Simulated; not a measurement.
# Th2CoSi3 (Imm2): a single-point run

The task is a single-point run on Th2CoSi3 (Imm2). The structure is shown as the input types it.

Program: an electronic-structure code. Level of theory: DFT PBE, scalar-relativistic, plane waves, PAW. These are calculated values, not measurements.

### Step 1. The structure to begin with

The structure is orthorhombic, space group Imm2 (No. 44). The conventional cell has a = 4.092 Å, b = 4.153 Å, c = 13.969 Å, α = 90.00°, β = 90.00°, γ = 90.00°. Co (site symmetry mm2) has 3 Si at 2.26 to 2.32 Å as nearest neighbours. Si (site symmetry mm2) has 2 Co at 2.32 Å and 1 Si at 2.40 Å and 6 Th at 3.04 to 3.15 Å as nearest neighbours. Si (site symmetry mm2) is surrounded by 1 Co at 2.26 Å and 2 Si at 2.42 Å and 6 Th at 3.10 to 3.25 Å. Si (site symmetry mm2) is surrounded by 3 Si at 2.40 to 2.42 Å and 6 Th at 3.12 to 3.16 Å. Around Th (site symmetry mm2) lie 8 Si at 3.04 to 3.12 Å and 4 Co at 3.16 Å. Th (site symmetry mm2) is surrounded by 2 Co at 3.02 Å and 10 Si at 3.15 to 3.25 Å.

Coordinates:

```cif
data_structure
_symmetry_space_group_name_H-M 'P 1'
_symmetry_Int_Tables_number 1
_cell_length_a 7.5683
_cell_length_b 7.5683
_cell_length_c 7.5683
_cell_angle_alpha 148.632
_cell_angle_beta 148.154
_cell_angle_gamma 45.307
_cell_volume 118.68
loop_
_atom_site_label
_atom_site_type_symbol
_atom_site_fract_x
_atom_site_fract_y
_atom_site_fract_z
_atom_site_occupancy
Co1 Co 0.16345 0.66345 0.50000 1
Si1 Si 0.58919 0.58919 0.00000 1
Si2 Si 0.32534 0.82534 0.50000 1
Si3 Si 0.41726 0.41726 0.00000 1
Th1 Th 0.75030 0.25030 0.50000 1
Th2 Th 0.00446 0.00446 0.00000 1
```

### Step 2. The calculation

input.yaml

```yaml
crystal:
  lattice:
    - [-2.0459708959, 2.0763377193, 6.9843759141]
    - [2.0459708959, -2.0763377193, 6.9843759141]
    - [2.0459708959, 2.0763377193, -6.9843759141]
  atoms:
    - { symbol: Co, position: [0.163448225, 0.663448225, 0.5], spin: 2.0 }
    - { symbol: Si, position: [0.589190735, 0.589190735, 0.0] }
    - { symbol: Si, position: [0.325341049, 0.825341049, 0.5] }
    - { symbol: Si, position: [0.417259748, 0.417259748, 0.0] }
    - { symbol: Th, position: [0.7502983577, 0.2502983577, 0.5] }
    - { symbol: Th, position: [0.0044628754, 0.0044628754, 0.0] }
basis:
  ecutwfc: 420
  ecutrho_ratio: 4
kpoints:
  mp_grid: { grid: [8, 8, 8] }
hamiltonian:
  xc: pbe
scf:
  occupations: { method: gaussian, width: 0.05 }
  max_iter: 60
output:
  forces: true
  stress: true
```

Command:

```
$ dft run input.yaml --threads 8 --pin off --max-ram 12288MiB --backend cpu --events-out ev --progress --plain --runs-dir out
```

The program printed:

```text
Error: inconsistent input (magnetization.spin_polarized): false but per-atom `spin:`, `per_species`, `initial_magnetization`, `magnetic_field`, or `spin_locking` is set
```

Run time: 0.02 s. Hardware: 8 threads of Arm Neoverse V2, shared host; peak memory 0.03 GiB.

### Step 3. Diagnosis

The run ended at the input check. The line that matters: «inconsistent input (magnetization.spin_polarized): false but per-atom `spin:`, `per_species`, `initial_magnetization`, `magnetic_field`, or `spin_locking` is set»

Moments need two spin channels, and the input asks for one.

Remedy: switch spin polarisation on, or remove the moments.

### Step 4. Summary of results

| quantity | value |
| --- | --- |
| ending | refused |
| cause | moments without spin polarisation |

What this shows: No usable result came of this input.
